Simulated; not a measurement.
# LiS3: from a guess to a relaxed structure

The task: take a trial cell of LiS3 to zero force and stress.

Computed with an electronic-structure code (DFT PBE, scalar-relativistic, plane waves, PAW, unless a step's input says otherwise).

### 1 The system as given

The structure is cubic, space group Pm-3m (No. 221). The conventional cell has a = 4.393 Å, b = 4.393 Å, c = 4.393 Å, α = 90.00°, β = 90.00°, γ = 90.00°. Around Li (site symmetry m-3m) lie 12 S at 3.11 Å. S (site symmetry 4/mmm) is surrounded by 4 Li at 3.11 Å and 8 S at 3.11 Å.

As a file:

```cif
data_structure
_symmetry_space_group_name_H-M 'P 1'
_symmetry_Int_Tables_number 1
_cell_length_a 4.3934
_cell_length_b 4.3934
_cell_length_c 4.3934
_cell_angle_alpha 90.000
_cell_angle_beta 90.000
_cell_angle_gamma 90.000
_cell_volume 84.80
loop_
_atom_site_label
_atom_site_type_symbol
_atom_site_fract_x
_atom_site_fract_y
_atom_site_fract_z
_atom_site_occupancy
Li1 Li 0.50000 0.50000 0.50000 1
S1 S 0.50000 0.00000 0.00000 1
S2 S 0.00000 0.50000 0.00000 1
S3 S 0.00000 0.00000 0.50000 1
```

The cell is invented: species swapped into a database cell of LiIn3 (Pm-3m, No. 221), with S on the In sites. Lengths come from tabulated atomic sizes and are only a guess.

### 2 The guess as it stands, on a coarse mesh

File input.yaml:

```yaml
crystal:
  lattice:
    - [4.39339905, 0.0, 0.0]
    - [0.0, 4.39339905, 0.0]
    - [0.0, 0.0, 4.39339905]
  atoms:
    - { symbol: Li, position: [0.5, 0.5, 0.5] }
    - { symbol: S, position: [0.5, 0.0, 0.0] }
    - { symbol: S, position: [0.0, 0.5, 0.0] }
    - { symbol: S, position: [0.0, 0.0, 0.5] }
basis:
  ecutwfc: 420
kpoints:
  mp_grid: { grid: [4, 4, 4] }
hamiltonian:
  xc: pbe
scf:
  occupations: { method: gaussian, width: 0.1 }
  lower_state_search: "off"
output:
  forces: true
  stress: true
  eigenvalues: true
```

Command:

```
> dft run input.yaml --threads 1 --pin off --max-ram 2560MiB --backend cpu --events-out ev --progress --plain --runs-dir out
```

The program printed:

```text
Warning: RAYON_NUM_THREADS=1 ignored (pool sized by the plan → 1); use --threads N
Engine: dft, aarch64-unknown-linux-gnu
Pseudopotentials: kind: paw
Pseudopotential: Li, paw, valence charge 3, recommended cutoff 420 eV (normal), Li.paw
Pseudopotential: S, paw, valence charge 6, recommended cutoff 420 eV (normal), S.paw
Functional definition: PBE
  parameter kappa = 0.804
  parameter beta = 0.06672455060314922
  exchange = pbe_x(kappa = kappa, mu = beta*pi^2/3)
  correlation = pbe_c(beta = beta)
Crystal: 4 atoms, lattice volume = 84.801 Å³
Basis set: ecut = 420 eV, 1647 PW (Γ), exchange–correlation on 60×60×60 points (8 copies of the dense FFT grid, shifted against one another)
Bands: 15, of which v1, the nominal top of the filled ones, is band 11 counted from 1 (10 counted from 0)
Symmetry: 48 space group operations
Space group: Pm-3m (ITA 221), of the structure as read, at distance tolerance 4.4e-5 Å
k-points: 10 of 64
Non-local potential: Li, projectors of the file, l = 0: 3, l = 1: 2, l = 2: 1
Non-local potential: S, projectors of the file, l = 0: 2, l = 1: 2, l = 2: 2
PAW form: soft (Blöchl's): semilocal exchange-correlation on the pseudo side does not see the compensation charge
PAW one-centre angular grid: Li, 110 points (default); XC on 64 Gauss nodes
PAW one-centre angular grid: S, 110 points (default); XC on 64 Gauss nodes
Initial density: superposition of atomic densities (neutral atoms: chi_scale 0, normalization atom), corrected by the library's trained network
Initial wavefunctions: pseudopotential atomic-orbital guess
Functional: x = pbe(κ = 0.804, μ = 0.2195149727645171), c = pbe(β = 0.06672455060314922)
SCF iter   1: F=—  HF=-2908.921377 eV  |F-HF|=—  |Δ(HF+E_count)|=         —  Δρ=4.17e-3  dr2=1.36e-2  ethr=1.77e-3  ⟨swp⟩=7.2  Hψ=793  notcnv=0
preconditioner: auto → Resta (q_TF=auto, 2.162 Å⁻¹)  ε∞=5.6  [insulator: Δε(μ)=0.135 eV  Ē_g=8.201 eV  σ=0.100 eV  W_gap=0.57  n_scr=18 (ndim 8)  ℏωp=17.6 eV  f_vac=0.000  D(μ)=4.72/eV (n_scr^D=32)  ε∞_Penn≈5.6]
SCF iter   2: F=—  HF=-2908.917908 eV  |F-HF|=—  |Δ(HF+E_count)|=   3.47e-3  Δρ=1.74e-3  dr2=2.66e-3  ethr=6.47e-5  ⟨swp⟩=1.4  Hψ=241  notcnv=0
SCF iter   3: F=—  HF=-2908.917350 eV  |F-HF|=—  |Δ(HF+E_count)|=   5.58e-4  Δρ=2.59e-4  dr2=2.81e-5  ethr=1.27e-5  ⟨swp⟩=2.5  Hψ=242  notcnv=0
SCF iter   4: F=—  HF=-2908.917701 eV  |F-HF|=—  |Δ(HF+E_count)|=   3.51e-4  Δρ=7.10e-5  dr2=5.84e-6  ethr=1.34e-7  ⟨swp⟩=2.9  Hψ=262  notcnv=0
SCF iter   5: F=—  HF=-2908.917700 eV  |F-HF|=—  |Δ(HF+E_count)|=   1.20e-6  Δρ=2.40e-5  dr2=4.94e-7  ethr=2.78e-8  ⟨swp⟩=2.0  Hψ=234  notcnv=0
SCF iter   6: F=-2908.917700 eV  HF=-2908.917700 eV  |F-HF|=6.01e-9  |Δ(HF+E_count)|=   7.36e-8  Δρ=2.00e-6  dr2=3.41e-9  ethr=4.76e-10  ⟨swp⟩=5.8  Hψ=716  notcnv=0
SCF 1 converged in 6 iterations: F = -2908.917700 eV  dr2 = 3.41e-9
SCF converged after 6 iterations
Free energy (F): -2908.917700 eV
Harris-Foulkes:  -2908.917700 eV  (|F-HF|=6.01e-9)
Internal energy: -2908.891890 eV  (E = F + TS)
E sigma→0 (E₀):  -2908.904795 eV
Entropy (-TS):   -0.025811 eV (-6.453 meV/atom)
Fermi energy:    3.785221 eV
--- Per-component energies (eV) ---
  E_band       = -114.977793
  E_kinetic    = 324.225819
  E_local      = -436.843689  (includes V_loc(G=0)·N_el)
  E_nonlocal   = 53.872879
  E_hartree    = 118.013054
  E_xc         = -293.788668
  E_vxc        = -265.129797  (∫ρ·V_xc dr)
  E_paw        = -1821.056301  (= ΣΔE_a)
  E_vpaw       = -27.129371  (= ΣTr[D̂ρ^β])
  E_aug_tail   = 0.000020  (compensation charges beyond the density's cutoff)
  E_ewald      = -853.315003
  E_smearing   = -0.025811  (= −TS)
  E_closure    = 0.000000  (closes the sum)
  Σ components = -2908.917700   (vs F -2908.917700, Δ=0.00e0)
--- Forces (eV/Å), atoms counted from 1 ---
  atom   1  Li     0.00000000    -0.00000000     0.00000000
  atom   2  S      0.00000000    -0.00000000     0.00000000
  atom   3  S      0.00000000     0.00000000     0.00000000
  atom   4  S      0.00000000     0.00000000    -0.00000000
  max |Σ_I F_I| component: 1.28e-29 eV/Å
--- Stress (GPa, compression-positive) ---
       -9.084423      -0.000000       0.000000
       -0.000000      -9.084423      -0.000000
        0.000000       0.000000      -9.084423
  P = ⅓ Tr σ = -9.0844 GPa (-90.844 kbar)
--- Band table (eV; the first three rows and the last of 10) ---
  k-point 0: bands = ["-42.7233", "-9.8699", "-7.0860", "-7.0860", "-0.0882", "-0.0882", "-0.0882", "3.1277", "3.1277", "3.1277", "4.6323", "4.6323", "4.6323", "6.8693", "10.5798"]
  k-point 1: bands = ["-42.7233", "-9.5985", "-7.5789", "-7.0500", "0.2228", "0.2228", "0.4371", "2.7033", "2.7033", "2.7073", "3.6214", "4.3385", "4.3385", "7.6726", "10.4872"]
  k-point 2: bands = ["-42.7232", "-9.1149", "-8.2640", "-7.0132", "0.7555", "0.7555", "1.3694", "1.9564", "1.9564", "2.3333", "2.3461", "4.2353", "4.2353", "8.6722", "10.3538"]
  k-point 9: bands = ["-42.7231", "-7.9925", "-7.9925", "-7.9925", "-1.4399", "-0.3863", "-0.3863", "-0.3863", "4.8537", "4.8537", "4.8788", "4.8788", "4.8788", "6.7864", "12.9030"]
```

It took 0.79 s on 1 thread of Arm Neoverse V2, shared host; peak memory 0.28 GiB.

From the probe: pressure -9.1 GPa, largest force 0.00 eV/Å, gap on this mesh none (metal). A cheap, loose relaxation comes first.

### 3 Rough relaxation on the coarse mesh

input.yaml: that of step 2 with these lines changed.

```diff
@@ -23 +23,6 @@
   eigenvalues: true
+relax:
+  adjacent_minimum: "off"
+  f_tol: 0.04
+  max_steps: 70
+  cell: { stress_tol: 0.4 }
```

Command:

```
> dft run input.yaml --threads 1 --pin off --max-ram 2560MiB --backend cpu --events-out ev --progress --plain --runs-dir out
```

The program printed:

```text
Warning: RAYON_NUM_THREADS=1 ignored (pool sized by the plan → 1); use --threads N
[... 9 set-up lines as earlier in the session ...]
Crystal: 4 atoms, lattice volume = 84.801 Å³
Basis set: ecut = 420 eV, 1647 PW (Γ), exchange–correlation on 60×60×60 points (8 copies of the dense FFT grid, shifted against one another)
Bands: 15, of which v1, the nominal top of the filled ones, is band 11 counted from 1 (10 counted from 0)
[... 2 set-up lines as earlier in the session ...]
k-points: 10 of 64
[... 8 set-up lines as earlier in the session ...]
SCF iter   1: F=—  HF=-2908.921377 eV  |F-HF|=—  |Δ(HF+E_count)|=         —  Δρ=4.17e-3  dr2=1.36e-2  ethr=1.77e-3  ⟨swp⟩=7.2  Hψ=793  notcnv=0
preconditioner: auto → Resta (q_TF=auto, 2.162 Å⁻¹)  ε∞=5.6  [insulator: Δε(μ)=0.135 eV  Ē_g=8.201 eV  σ=0.100 eV  W_gap=0.57  n_scr=18 (ndim 8)  ℏωp=17.6 eV  f_vac=0.000  D(μ)=4.72/eV (n_scr^D=32)  ε∞_Penn≈5.6]
SCF iter   2: F=—  HF=-2908.917908 eV  |F-HF|=—  |Δ(HF+E_count)|=   3.47e-3  Δρ=1.74e-3  dr2=2.66e-3  ethr=6.47e-5  ⟨swp⟩=1.4  Hψ=241  notcnv=0
SCF iter   3: F=—  HF=-2908.917352 eV  |F-HF|=—  |Δ(HF+E_count)|=   5.56e-4  Δρ=2.59e-4  dr2=2.81e-5  ethr=1.27e-5  ⟨swp⟩=2.5  Hψ=242  notcnv=0
SCF iter   4: F=—  HF=-2908.917701 eV  |F-HF|=—  |Δ(HF+E_count)|=   3.50e-4  Δρ=7.11e-5  dr2=5.85e-6  ethr=1.34e-7  ⟨swp⟩=2.9  Hψ=262  notcnv=0
SCF iter   5: F=—  HF=-2908.917700 eV  |F-HF|=—  |Δ(HF+E_count)|=   1.20e-6  Δρ=2.40e-5  dr2=4.94e-7  ethr=2.79e-8  ⟨swp⟩=2.0  Hψ=234  notcnv=0
SCF iter   6: F=-2908.917700 eV  HF=-2908.917700 eV  |F-HF|=6.01e-9  |Δ(HF+E_count)|=   7.37e-8  Δρ=2.00e-6  dr2=3.41e-9  ethr=4.76e-10  ⟨swp⟩=5.7  Hψ=704  notcnv=0
SCF 1 converged in 6 iterations: F = -2908.917700 eV  dr2 = 3.41e-9
relax step   1: F+E_penalty+E_count = -2908.91770021 eV  Δ(F+E_penalty+E_count) = +0.000e0 eV  max|allowed force component| = 8.447e-30 eV/Å  Δτ_max = 0.0000 Å  P = -9.084 GPa  Ω = 84.801 Å³  (6 SCF iters, dr2 threshold 1.00e-7 eV, accepted)
Crystal: 4 atoms, lattice volume = 72.994 Å³
Basis set: ecut = 420 eV, 1365 PW (Γ), exchange–correlation on 60×60×60 points (8 copies of the dense FFT grid, shifted against one another)
Initial density: handed on by an earlier stage of this run
Initial wavefunctions: those handed on with the density
iter 1 solved again at ethr=4.57e-5 eV; its pass at ethr=3.10e-3 eV (dr2=9.59e-3 eV) is discarded
SCF iter   1: F=—  HF=-2909.493923 eV  |F-HF|=—  |Δ(HF+E_count)|=         —  Δρ=2.25e-3  dr2=9.66e-3  ethr=4.57e-5  ⟨swp⟩=1.0  Hψ=950  notcnv=0
preconditioner: auto → Kerker (q_TF=auto, 2.217 Å⁻¹)  [metal: Δε(μ)=0.080 eV  Ē_g=8.685 eV  σ=0.100 eV  W_gap=0.38  n_scr=18 (ndim 8)  ℏωp=18.9 eV  f_vac=0.000  D(μ)=4.06/eV (n_scr^D=32)]
SCF iter   2: F=—  HF=-2909.491635 eV  |F-HF|=—  |Δ(HF+E_count)|=   2.29e-3  Δρ=1.59e-3  dr2=5.09e-3  ethr=4.57e-5  ⟨swp⟩=1.0  Hψ=150  notcnv=0
SCF iter   3: F=—  HF=-2909.489756 eV  |F-HF|=—  |Δ(HF+E_count)|=   1.88e-3  Δρ=4.67e-4  dr2=4.00e-4  ethr=2.43e-5  ⟨swp⟩=2.0  Hψ=210  notcnv=0
SCF iter   4: F=—  HF=-2909.489687 eV  |F-HF|=—  |Δ(HF+E_count)|=   6.94e-5  Δρ=1.04e-4  dr2=7.86e-6  ethr=1.91e-6  ⟨swp⟩=2.5  Hψ=262  notcnv=0
SCF iter   5: F=—  HF=-2909.490091 eV  |F-HF|=—  |Δ(HF+E_count)|=   4.05e-4  Δρ=2.06e-5  dr2=3.60e-7  ethr=1.90e-9  ⟨swp⟩=3.5  Hψ=690  notcnv=0
SCF iter   6: F=-2909.490092 eV  HF=-2909.490092 eV  |F-HF|=1.08e-8  |Δ(HF+E_count)|=   2.85e-7  Δρ=4.86e-6  dr2=2.06e-8  ethr=1.71e-9  ⟨swp⟩=2.1  Hψ=536  notcnv=0
SCF 2 converged in 6 iterations: F = -2909.490092 eV  dr2 = 2.06e-8
relax step   2: F+E_penalty+E_count = -2909.49009157 eV  Δ(F+E_penalty+E_count) = -5.724e-1 eV  max|allowed force component| = 7.724e-31 eV/Å  Δτ_max = 0.0000 Å  P = -5.888 GPa  Ω = 72.994 Å³  energy of the carried Pulay correction = +1.519e-4 eV  (6 SCF iters, dr2 threshold 4.00e-7 eV, accepted)
Crystal: 4 atoms, lattice volume = 62.337 Å³
Basis set: ecut = 420 eV, 1213 PW (Γ), exchange–correlation on 60×60×60 points (8 copies of the dense FFT grid, shifted against one another)
iter 1 solved again at ethr=5.01e-5 eV; its pass at ethr=3.10e-3 eV (dr2=1.05e-2 eV) is discarded
SCF iter   1: F=—  HF=-2909.668656 eV  |F-HF|=—  |Δ(HF+E_count)|=         —  Δρ=2.75e-3  dr2=1.06e-2  ethr=5.01e-5  ⟨swp⟩=1.0  Hψ=951  notcnv=0
preconditioner: auto → Resta (q_TF=auto, 2.276 Å⁻¹)  ε∞=5.8  [insulator: Δε(μ)=0.178 eV  Ē_g=9.327 eV  σ=0.100 eV  W_gap=0.66  n_scr=18 (ndim 8)  ℏωp=20.5 eV  f_vac=0.000  D(μ)=2.40/eV (n_scr^D=18)  ε∞_Penn≈5.8]
SCF iter   2: F=—  HF=-2909.665049 eV  |F-HF|=—  |Δ(HF+E_count)|=   3.61e-3  Δρ=1.70e-3  dr2=4.11e-3  ethr=5.01e-5  ⟨swp⟩=1.0  Hψ=150  notcnv=0
SCF iter   3: F=—  HF=-2909.663339 eV  |F-HF|=—  |Δ(HF+E_count)|=   1.71e-3  Δρ=3.20e-4  dr2=6.58e-5  ethr=1.96e-5  ⟨swp⟩=2.6  Hψ=250  notcnv=0
SCF iter   4: F=—  HF=-2909.663452 eV  |F-HF|=—  |Δ(HF+E_count)|=   1.13e-4  Δρ=4.51e-5  dr2=1.23e-6  ethr=3.13e-7  ⟨swp⟩=2.4  Hψ=237  notcnv=0
iter 5 did not close the SCF: its close was put off for the readings that it lacked (scf_convergence_deferred on its scf_iter line)
SCF iter   5: F=-2909.663453 eV  HF=-2909.663453 eV  |F-HF|=3.00e-8  |Δ(HF+E_count)|=   9.38e-7  Δρ=9.82e-6  dr2=6.07e-8  ethr=5.87e-9  ⟨swp⟩=2.5  Hψ=236  notcnv=0
SCF iter   6: F=-2909.663453 eV  HF=-2909.663453 eV  |F-HF|=6.38e-10  |Δ(HF+E_count)|=   3.52e-8  Δρ=1.44e-6  dr2=1.32e-9  ethr=2.89e-10  ⟨swp⟩=2.3  Hψ=562  notcnv=0
SCF 3 converged in 6 iterations: F = -2909.663453 eV  dr2 = 1.32e-9
relax step   3: F+E_penalty+E_count = -2909.66345271 eV  Δ(F+E_penalty+E_count) = -1.734e-1 eV  max|allowed force component| = 1.208e-30 eV/Å  Δτ_max = 0.0000 Å  P = +1.852 GPa  Ω = 62.337 Å³  energy of the carried Pulay correction = +3.100e-4 eV  (6 SCF iters, dr2 threshold 4.00e-7 eV, accepted)
Crystal: 4 atoms, lattice volume = 64.391 Å³
Basis set: ecut = 420 eV, 1237 PW (Γ), exchange–correlation on 60×60×60 points (8 copies of the dense FFT grid, shifted against one another)
iter 1 solved again at ethr=2.95e-6 eV; its pass at ethr=3.10e-3 eV (dr2=6.20e-4 eV) is discarded
SCF iter   1: F=—  HF=-2909.673577 eV  |F-HF|=—  |Δ(HF+E_count)|=         —  Δρ=6.78e-4  dr2=6.19e-4  ethr=2.95e-6  ⟨swp⟩=1.0  Hψ=936  notcnv=0
preconditioner: auto → Resta (q_TF=auto, 2.264 Å⁻¹)  ε∞=5.8  [insulator: Δε(μ)=0.209 eV  Ē_g=9.212 eV  σ=0.100 eV  W_gap=0.67  n_scr=18 (ndim 8)  ℏωp=20.2 eV  f_vac=0.000  D(μ)=2.23/eV (n_scr^D=18)  ε∞_Penn≈5.8]
SCF iter   2: F=—  HF=-2909.673378 eV  |F-HF|=—  |Δ(HF+E_count)|=   1.99e-4  Δρ=3.98e-4  dr2=2.32e-4  ethr=2.95e-6  ⟨swp⟩=1.0  Hψ=150  notcnv=0
SCF iter   3: F=—  HF=-2909.673459 eV  |F-HF|=—  |Δ(HF+E_count)|=   8.08e-5  Δρ=8.90e-5  dr2=4.28e-6  ethr=1.10e-6  ⟨swp⟩=2.7  Hψ=248  notcnv=0
iter 4 did not close the SCF: its close was put off for the readings that it lacked (scf_convergence_deferred on its scf_iter line)
SCF iter   4: F=-2909.673460 eV  HF=-2909.673460 eV  |F-HF|=5.23e-9  |Δ(HF+E_count)|=   3.21e-7  Δρ=1.13e-5  dr2=8.73e-8  ethr=2.04e-8  ⟨swp⟩=2.4  Hψ=223  notcnv=0
iter 5 did not close the SCF: its close was put off for the readings that it lacked (scf_convergence_deferred on its scf_iter line)
SCF iter   5: F=-2909.673460 eV  HF=-2909.673460 eV  |F-HF|=2.84e-9  |Δ(HF+E_count)|=   2.11e-8  Δρ=2.76e-6  dr2=5.16e-9  ethr=4.15e-10  ⟨swp⟩=2.7  Hψ=248  notcnv=0
SCF iter   6: F=-2909.673460 eV  HF=-2909.673460 eV  |F-HF|=5.14e-11  |Δ(HF+E_count)|=   3.30e-9  Δρ=3.96e-7  dr2=1.09e-10  ethr=2.46e-11  ⟨swp⟩=1.3  Hψ=475  notcnv=0
SCF 4 converged in 6 iterations: F = -2909.673460 eV  dr2 = 1.09e-10
relax step   4: F+E_penalty+E_count = -2909.67345960 eV  Δ(F+E_penalty+E_count) = -1.001e-2 eV  max|allowed force component| = 2.465e-30 eV/Å  Δτ_max = 0.0000 Å  P = -0.229 GPa  Ω = 64.391 Å³  energy of the carried Pulay correction = +2.778e-4 eV  (6 SCF iters, dr2 threshold 4.00e-7 eV, accepted)
Basis set: ecut = 420 eV, 1237 PW (Γ), exchange–correlation on 54×54×54 points (8 copies of the dense FFT grid, shifted against one another)
Initial wavefunctions: pseudopotential atomic-orbital guess (no wavefunctions were taken with the density)
iter 1 solved again at ethr=9.42e-9 eV; its pass at ethr=3.10e-3 eV (dr2=1.98e-6 eV) is discarded
SCF iter   1: F=—  HF=-2909.672843 eV  |F-HF|=—  |Δ(HF+E_count)|=         —  Δρ=7.38e-5  dr2=2.69e-7  ethr=9.42e-9  ⟨swp⟩=3.1  Hψ=1294  notcnv=0
preconditioner: auto → Resta (q_TF=auto, 2.264 Å⁻¹)  ε∞=5.8  [insulator: Δε(μ)=0.197 eV  Ē_g=9.208 eV  σ=0.100 eV  W_gap=0.67  n_scr=18 (ndim 8)  ℏωp=20.2 eV  f_vac=0.000  D(μ)=2.27/eV (n_scr^D=18)  ε∞_Penn≈5.8]
SCF iter   2: F=—  HF=-2909.672953 eV  |F-HF|=—  |Δ(HF+E_count)|=   1.10e-4  Δρ=3.86e-5  dr2=7.45e-8  ethr=1.28e-9  ⟨swp⟩=2.0  Hψ=252  notcnv=0
iter 3 did not close the SCF: its close was put off for the readings that it lacked (scf_convergence_deferred on its scf_iter line)
SCF iter   3: F=-2909.672953 eV  HF=-2909.672953 eV  |F-HF|=7.55e-10  |Δ(HF+E_count)|=   6.17e-7  Δρ=1.08e-6  dr2=2.48e-10  ethr=3.55e-10  ⟨swp⟩=2.0  Hψ=243  notcnv=0
iter 4 did not close the SCF: its close was put off for the readings that it lacked (scf_convergence_deferred on its scf_iter line)
SCF iter   4: F=-2909.672953 eV  HF=-2909.672953 eV  |F-HF|=1.19e-10  |Δ(HF+E_count)|=  6.87e-10  Δρ=4.28e-7  dr2=4.18e-11  ethr=1.18e-12  ⟨swp⟩=2.5  Hψ=256  notcnv=0
iter 5 did not close the SCF: its close was put off for the readings that it lacked (scf_convergence_deferred on its scf_iter line)
SCF iter   5: F=-2909.672953 eV  HF=-2909.672953 eV  |F-HF|=1.36e-12  |Δ(HF+E_count)|=  1.30e-10  Δρ=2.85e-8  dr2=5.35e-13  ethr=1.00e-12  ⟨swp⟩=2.2  Hψ=226  notcnv=0
SCF iter   6: F=-2909.672953 eV  HF=-2909.672953 eV  |F-HF|=9.09e-13  |Δ(HF+E_count)|=  4.55e-13  Δρ=8.68e-9  dr2=3.62e-14  ethr=1.00e-12  ⟨swp⟩=1.0  Hψ=340  notcnv=0
SCF 5 converged in 6 iterations: F = -2909.672953 eV  dr2 = 3.62e-14
relax step   5: F+E_penalty+E_count = -2909.67295347 eV  Δ(F+E_penalty+E_count) = +5.061e-4 eV  max|allowed force component| = 1.752e-30 eV/Å  Δτ_max = 0.0000 Å  P = -0.226 GPa  Ω = 64.391 Å³  stress off target by 2.26e-1 GPa  SCF on the basis re-selected at this cell (its energy is not comparable with the rows above)  (6 SCF iters)
basis re-selected at this cell: Δ(F+E_penalty+E_count) = +5.061e-4 eV, ΔP = +0.003 GPa vs the last step (what re-selecting the basis moved, of the pressure what is left beyond the Pulay correction that the steps carried, after the strain that the cell walked since its last selection, with what the two solves' SCF thresholds leave and, on support functions, any second-order correction that the steps lacked; it is no measure of the basis error at this ecutwfc). The dense FFT grid was sized anew with the basis: this SCF ran on 27×27×27 points, the steps before it on 30×30×30, so part of this shift can come from that change (see relax.cell in the input reference). This SCF's stress stands 2.26e-1 GPa from its target on what of the cell is left free (relax.cell.stress_tol is 4.00e-1 GPa) and its largest allowed force component is 1.75e-30 eV/Å (relax.f_tol is 4.00e-2 eV/Å): within both
SCF converged after 6 iterations
Free energy (F): -2909.672953 eV
Harris-Foulkes:  -2909.672953 eV  (|F-HF|=9.09e-13)
Internal energy: -2909.661622 eV  (E = F + TS)
E sigma→0 (E₀):  -2909.667288 eV
Entropy (-TS):   -0.011331 eV (-2.833 meV/atom)
Fermi energy:    7.199267 eV
--- Per-component energies (eV) ---
  E_band       = -63.137612
  E_kinetic    = 334.101466
  E_local      = -333.439066  (includes V_loc(G=0)·N_el)
  E_nonlocal   = 54.831219
  E_hartree    = 90.433542
  E_xc         = -298.927663
  E_vxc        = -272.137076  (∫ρ·V_xc dr)
  E_paw        = -1821.325541  (= ΣΔE_a)
  E_vpaw       = -27.361253  (= ΣTr[D̂ρ^β])
  E_aug_tail   = 0.000015  (compensation charges beyond the density's cutoff)
  E_ewald      = -935.335594
  E_smearing   = -0.011331  (= −TS)
  E_closure    = -0.000000  (closes the sum)
  Σ components = -2909.672953   (vs F -2909.672953, Δ=0.00e0)
--- Forces (eV/Å), atoms counted from 1 ---
  atom   1  Li     0.00000000     0.00000000     0.00000000
  atom   2  S     -0.00000000     0.00000000    -0.00000000
  atom   3  S      0.00000000     0.00000000    -0.00000000
  atom   4  S     -0.00000000     0.00000000     0.00000000
  max |Σ_I F_I| component: 2.46e-30 eV/Å
--- Stress (GPa, compression-positive) ---
       -0.225708      -0.000000       0.000000
       -0.000000      -0.225708      -0.000000
        0.000000      -0.000000      -0.225708
  P = ⅓ Tr σ = -0.2257 GPa (-2.257 kbar)
--- Band table (eV; the first three rows and the last of 10) ---
  k-point 0: bands = ["-39.4506", "-8.5863", "-3.8850", "-3.8850", "1.6055", "1.6055", "1.6055", "6.2566", "6.2566", "6.2566", "8.3951", "8.3951", "8.3951", "9.3015", "13.5840"]
  k-point 1: bands = ["-39.4504", "-8.1919", "-4.9207", "-3.7946", "2.0180", "2.0180", "2.6603", "5.4883", "5.5081", "5.5081", "7.0147", "7.9208", "7.9208", "10.4036", "13.8505"]
  k-point 2: bands = ["-39.4503", "-7.4689", "-6.1390", "-3.6991", "2.7471", "2.7471", "4.2762", "4.3344", "4.3344", "4.8665", "5.1563", "7.8408", "7.8408", "11.8194", "14.4654"]
  k-point 9: bands = ["-39.4499", "-5.4794", "-5.4794", "-5.4794", "-0.2850", "1.1347", "1.1347", "1.1347", "8.8675", "8.8675", "8.9258", "8.9258", "8.9258", "9.2339", "16.8764"]
--- Relaxed structure (4 steps of the walk, 4 accepted, 1 SCFs on fresh bases) ---
  F+E_penalty+E_count = -2909.67295347 eV   max|allowed force component| = 1.752e-30 eV/Å   (the final SCF, on the basis selected at the relaxed cell)
  cell:  # Å, volume = 64.3914 Å³
    - [4.008137134293709, -2.311115933264683e-33, 1.4123486258839729e-33]
    - [-2.311115933264683e-33, 4.008137134293709, 2.5679065925163143e-34]
    - [1.925929944387236e-33, 5.135813185032629e-34, 4.008137134293709]
  atoms:
    - { symbol: Li, position: [0.5, 0.5, 0.5] }
    - { symbol: S, position: [0.5, -8.913502982588116e-34, -1.1689839977164813e-34] }
    - { symbol: S, position: [-7.452272985441693e-34, 0.5, -2.0740654150315438e-48] }
    - { symbol: S, position: [5.4065509894391485e-34, -7.160026986013377e-34, 0.5] }
```

It took 4 s on 1 thread of Arm Neoverse V2, shared host; peak memory 0.29 GiB.

The steps of the relaxation:

```
step  E - E(step 1) (eV/cell)  largest force component (eV/Å)  pressure (GPa)  volume (Å³)
   1                   0.0000                          0.0000           -9.08        84.80
   2                  -0.5724                          0.0000           -5.89        72.99
   3                  -0.7458                          0.0000            1.85        62.34
   4                  -0.7558                          0.0000           -0.23        64.39
   5                  -0.7553                          0.0000           -0.23        64.39
```

Step 1 is the start. Step 5 repeats the geometry before it on a plane-wave basis chosen anew for that cell, so its energy need not be comparable with the rows above.

|  | before | after | change |
| --- | --- | --- | --- |
| a (Å) | 4.393 | 4.008 | -8.8 % |
| b (Å) | 4.393 | 4.008 | -8.8 % |
| c (Å) | 4.393 | 4.008 | -8.8 % |
| volume (Å³/atom) | 21.20 | 16.10 | -24.1 % |
| shortest distance (Å) | 3.107 | 2.834 | -8.8 % |
| space group (0.01 Å) | Pm-3m | Pm-3m | same |

Forces and stress were held to the start's 48 operations: a distortion of lower symmetry was not tested.

(Continued in part 2 of 2.)
